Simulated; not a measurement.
# Sr3Zn: single points about a listed cell, part 2 of 2

How do energy, forces, pressure and gap of Sr3Zn change under further strains and shifts, distortions that keep the symmetry, other functionals? Each case is one self-consistent run.

DFT PBEsol, scalar-relativistic, plane waves, PAW.

**6. A distortion that keeps the symmetry**

Against the listed cell: strain xx, yy, zz, yz, xz, xy = -2.4, -2.4, -2.4, +0.0, +0.0, +0.0 %.

The input, input.yaml:

```yaml
crystal:
  lattice:
    - [5.3495193804, 0.0, 0.0]
    - [0.0, 5.3495193804, 0.0]
    - [0.0, 0.0, 5.3495193804]
  atoms:
    - { symbol: Sr, position: [0.5, 0.0, 0.5] }
    - { symbol: Sr, position: [0.5, 0.5, 0.0] }
    - { symbol: Sr, position: [0.0, 0.5, 0.5] }
    - { symbol: Zn, position: [0.0, 0.0, 0.0] }
basis:
  ecutwfc: 420
kpoints:
  mp_grid: { grid: [8, 8, 8] }
hamiltonian:
  xc: pbesol
scf:
  occupations: { method: gaussian, width: 0.1 }
output:
  forces: true
  stress: true
  eigenvalues: true
  populations: true
```

The run is started by

```bash
$ dft run input.yaml --threads 1 --pin off --max-ram 1331MiB --backend cpu --events-out ev --progress --plain --runs-dir out
```

Output (excerpt; [...] marks lines left out):

```text
Warning: RAYON_NUM_THREADS=1 ignored (pool sized by the plan → 1); use --threads N
[...]
Pseudopotentials: kind: paw
Pseudopotential: Sr, paw, valence charge 10, recommended cutoff 420 eV (normal), Sr.paw
Pseudopotential: Zn, paw, valence charge 12, recommended cutoff 420 eV (normal), Zn.paw
Functional definition: PBEsol
[...]
Crystal: 4 atoms, lattice volume = 153.089 Å³
Basis set: ecut = 420 eV, 2945 PW (Γ), exchange–correlation on 72×72×72 points (8 copies of the dense FFT grid, shifted against one another)
Bands: 26, of which v1, the nominal top of the filled ones, is band 21 counted from 1 (20 counted from 0)
Symmetry: 48 space group operations
Space group: Pm-3m (ITA 221), of the structure as read, at distance tolerance 5.3e-5 Å
k-points: 35 of 512
[...]
SCF iter   1: F=—  HF=-13757.069536 eV  |F-HF|=—  |Δ(HF+E_count)|=         —  Δρ=2.46e-3  dr2=1.21e-2  ethr=1.77e-3  ⟨swp⟩=9.3  Hψ=4965  notcnv=0
[...]
SCF converged after 8 iterations
Free energy (F): -13757.069589 eV
[...]
E sigma→0 (E₀):  -13757.050952 eV
Entropy (-TS):   -0.037273 eV (-9.318 meV/atom)
Fermi energy:    6.540980 eV
[...]
--- Forces (eV/Å), atoms counted from 1 ---
  atom   1  Sr    -0.00000000    -0.00000000    -0.00000000
  atom   2  Sr    -0.00000000     0.00000000    -0.00000000
  atom   3  Sr     0.00000000     0.00000000     0.00000000
  atom   4  Zn    -0.00000000    -0.00000000    -0.00000000
[...]
--- Stress (GPa, compression-positive) ---
        0.138174      -0.000000       0.000000
       -0.000000       0.138174       0.000000
        0.000000       0.000000       0.138174
  P = ⅓ Tr σ = 0.1382 GPa (1.382 kbar)
--- Band table (eV; the first three rows and the last of 35) ---
[... band rows left out ...]
[...]
--- Löwdin populations: 4 sites ---
  site symbol       q [e]
     0     Sr      9.3634
     1     Sr      9.3634
     2     Sr      9.3634
     3     Zn     11.6987
  spilling = 0.052645 (of n_electrons = 42.000000)
```

Wall time 18 s (1 thread of an x86-64 CPU, shared host); peak memory 0.43 GiB.

By site:

```csv
atom,Löwdin electrons
Sr1,9.36
Sr2,9.36
Sr3,9.36
Zn4,11.70
```

The Löwdin counts miss 2.21 of the 42 electrons, which the atomic orbitals do not span, so they are no charges.

**7. A distortion that keeps the symmetry**

What differs from the listed cell: strain xx, yy, zz, yz, xz, xy = +0.6, +0.6, +0.6, +0.0, +0.0, +0.0 %.

Changes to input.yaml since step 6:

```diff
@@ -2,5 +2,5 @@
   lattice:
-    - [5.3495193804, 0.0, 0.0]
-    - [0.0, 5.3495193804, 0.0]
-    - [0.0, 0.0, 5.3495193804]
+    - [5.512164059, 0.0, 0.0]
+    - [0.0, 5.512164059, 0.0]
+    - [0.0, 0.0, 5.512164059]
   atoms:
```

The run is started by

```bash
$ dft run input.yaml --threads 1 --pin off --max-ram 1331MiB --backend cpu --events-out ev --progress --plain --runs-dir out
```

Output (excerpt; [...] marks lines left out):

```text
Warning: RAYON_NUM_THREADS=1 ignored (pool sized by the plan → 1); use --threads N
[...]
Pseudopotentials: kind: paw
Pseudopotential: Sr, paw, valence charge 10, recommended cutoff 420 eV (normal), Sr.paw
Pseudopotential: Zn, paw, valence charge 12, recommended cutoff 420 eV (normal), Zn.paw
Functional definition: PBEsol
[...]
Crystal: 4 atoms, lattice volume = 167.481 Å³
Basis set: ecut = 420 eV, 3239 PW (Γ), exchange–correlation on 80×80×80 points (8 copies of the dense FFT grid, shifted against one another)
Bands: 26, of which v1, the nominal top of the filled ones, is band 21 counted from 1 (20 counted from 0)
Symmetry: 48 space group operations
Space group: Pm-3m (ITA 221), of the structure as read, at distance tolerance 5.5e-5 Å
k-points: 35 of 512
[...]
SCF iter   1: F=—  HF=-13757.024557 eV  |F-HF|=—  |Δ(HF+E_count)|=         —  Δρ=2.14e-3  dr2=8.89e-3  ethr=1.77e-3  ⟨swp⟩=9.5  Hψ=5027  notcnv=0
[...]
SCF converged after 8 iterations
Free energy (F): -13757.024444 eV
[...]
E sigma→0 (E₀):  -13757.005588 eV
Entropy (-TS):   -0.037712 eV (-9.428 meV/atom)
Fermi energy:    5.829127 eV
[...]
--- Forces (eV/Å), atoms counted from 1 ---
  atom   1  Sr     0.00000000    -0.00000000     0.00000000
  atom   2  Sr     0.00000000     0.00000000     0.00000000
  atom   3  Sr     0.00000000     0.00000000     0.00000000
  atom   4  Zn     0.00000000    -0.00000000     0.00000000
[...]
--- Stress (GPa, compression-positive) ---
       -1.058287       0.000000       0.000000
        0.000000      -1.058287       0.000000
        0.000000       0.000000      -1.058287
  P = ⅓ Tr σ = -1.0583 GPa (-10.583 kbar)
--- Band table (eV; the first three rows and the last of 35) ---
[... band rows left out ...]
[...]
--- Löwdin populations: 4 sites ---
  site symbol       q [e]
     0     Sr      9.3841
     1     Sr      9.3841
     2     Sr      9.3841
     3     Zn     11.7201
  spilling = 0.050656 (of n_electrons = 42.000000)
```

It took 22 s on 1 thread of an x86-64 CPU, shared host; peak memory 0.46 GiB.

Per atom:

```csv
atom,Löwdin electrons
Sr1,9.38
Sr2,9.38
Sr3,9.38
Zn4,11.72
```

The Löwdin counts miss 2.13 of the 42 electrons, which the atomic orbitals do not span, so they are no charges.

**8. A change within a subgroup**

What differs from the listed cell: strain xx, yy, zz, yz, xz, xy = -3.4, -3.4, -3.4, +6.0, -6.0, +6.0 %.

Changes to input.yaml since step 7:

```diff
@@ -2,5 +2,5 @@
   lattice:
-    - [5.512164059, 0.0, 0.0]
-    - [0.0, 5.512164059, 0.0]
-    - [0.0, 0.0, 5.512164059]
+    - [5.2944459633, 0.32879652, -0.32879652]
+    - [0.32879652, 5.2944459633, 0.32879652]
+    - [-0.32879652, 0.32879652, 5.2944459633]
   atoms:
@@ -13,3 +13,3 @@
 kpoints:
-  mp_grid: { grid: [8, 8, 8] }
+  mp_grid: { grid: [9, 9, 9] }
 hamiltonian:
@@ -22,2 +22 @@
   eigenvalues: true
-  populations: true
```

The run is started by

```bash
$ dft run input.yaml --threads 1 --pin off --max-ram 1331MiB --backend cpu --events-out ev --progress --plain --runs-dir out
```

Output (excerpt; [...] marks lines left out):

```text
Warning: RAYON_NUM_THREADS=1 ignored (pool sized by the plan → 1); use --threads N
[...]
Pseudopotentials: kind: paw
Pseudopotential: Sr, paw, valence charge 10, recommended cutoff 420 eV (normal), Sr.paw
Pseudopotential: Zn, paw, valence charge 12, recommended cutoff 420 eV (normal), Zn.paw
Functional definition: PBEsol
[...]
Crystal: 4 atoms, lattice volume = 146.621 Å³
Basis set: ecut = 420 eV, 2829 PW (Γ), exchange–correlation on 72×72×72 points (8 copies of the dense FFT grid, shifted against one another)
Bands: 26, of which v1, the nominal top of the filled ones, is band 21 counted from 1 (20 counted from 0)
Symmetry: 12 space group operations
Space group: R-3m (ITA 166), of the structure as read, at distance tolerance 5.3e-5 Å
k-points: 85 of 729
[...]
SCF iter   1: F=—  HF=-13756.813943 eV  |F-HF|=—  |Δ(HF+E_count)|=         —  Δρ=2.60e-3  dr2=1.60e-2  ethr=1.77e-3  ⟨swp⟩=9.4  Hψ=11951  notcnv=0
[...]
SCF iter   7: F=-13756.813064 eV  HF=-13756.813064 eV  |F-HF|=3.27e-8  |Δ(HF+E_count)|=   1.16e-9  Δρ=4.84e-6  dr2=5.28e-8  ethr=2.38e-10  ⟨swp⟩=5.7  Hψ=12192  notcnv=0
[...]
SCF converged after 7 iterations
Free energy (F): -13756.813064 eV
[...]
E sigma→0 (E₀):  -13756.801487 eV
Entropy (-TS):   -0.023153 eV (-5.788 meV/atom)
Fermi energy:    6.868501 eV
[...]
--- Forces (eV/Å), atoms counted from 1 ---
  atom   1  Sr    -0.00000000     0.00000000     0.00000000
  atom   2  Sr    -0.00000000    -0.00000000    -0.00000000
  atom   3  Sr    -0.00000000     0.00000000     0.00000000
  atom   4  Zn     0.00000000     0.00000000     0.00000000
[...]
--- Stress (GPa, compression-positive) ---
        0.821837      -1.187989       1.187989
       -1.187989       0.821837      -1.187989
        1.187989      -1.187989       0.821837
  P = ⅓ Tr σ = 0.8218 GPa (8.218 kbar)
--- Band table (eV; the first three rows and the last of 85) ---
[... band rows left out ...]
[...]
```

It took 34 s on 1 thread of an x86-64 CPU, shared host; peak memory 0.54 GiB.

**9. Results**

What follows sums up all 2 parts.

| step | case | energy (meV/atom) | pressure (GPa) | largest force (eV/Å) | gap on the mesh (eV) |
| --- | --- | --- | --- | --- | --- |
| 2 | a distortion of lower symmetry | +0.0 | -0.2 | 0.26 | 0.00 |
| 3 | functional and cell changed: r2SCAN | n/a | 2.0 | 0.00 | 0.00 |
| 4 | a change within a subgroup | +48.7* | -1.3 | 0.12 | 0.00 |
| 5 | a distortion that keeps the symmetry | +18.1* | -1.6 | 0.00 | 0.00 |
| 6 | a distortion that keeps the symmetry | -11.2* | 0.1 | 0.00 | 0.00 |
| 7 | a distortion that keeps the symmetry | +0.2* | -1.1 | 0.00 | 0.00 |
| 8 | a change within a subgroup | +51.2* | 0.8 | 0.00 | 0.00 |

Energies are counted from step 2, with the smearing taken to zero; a star marks another k mesh, which can shift energies by itself, so starred rows don't rank against the others. Other atoms or functionals have another zero of energy (n/a). A gap of 0.00 means none on the mesh at this level.

**Reading.** Among the distorted cells of the listed formula and level the largest force, 0.26 eV/Å, acts on Sr3 in step 2. The pressure is 0.8 GPa in the smallest cell and -1.6 GPa in the largest; between them shape and moved atoms count too. The distorted cells of the listed formula and level show no gap on the mesh.
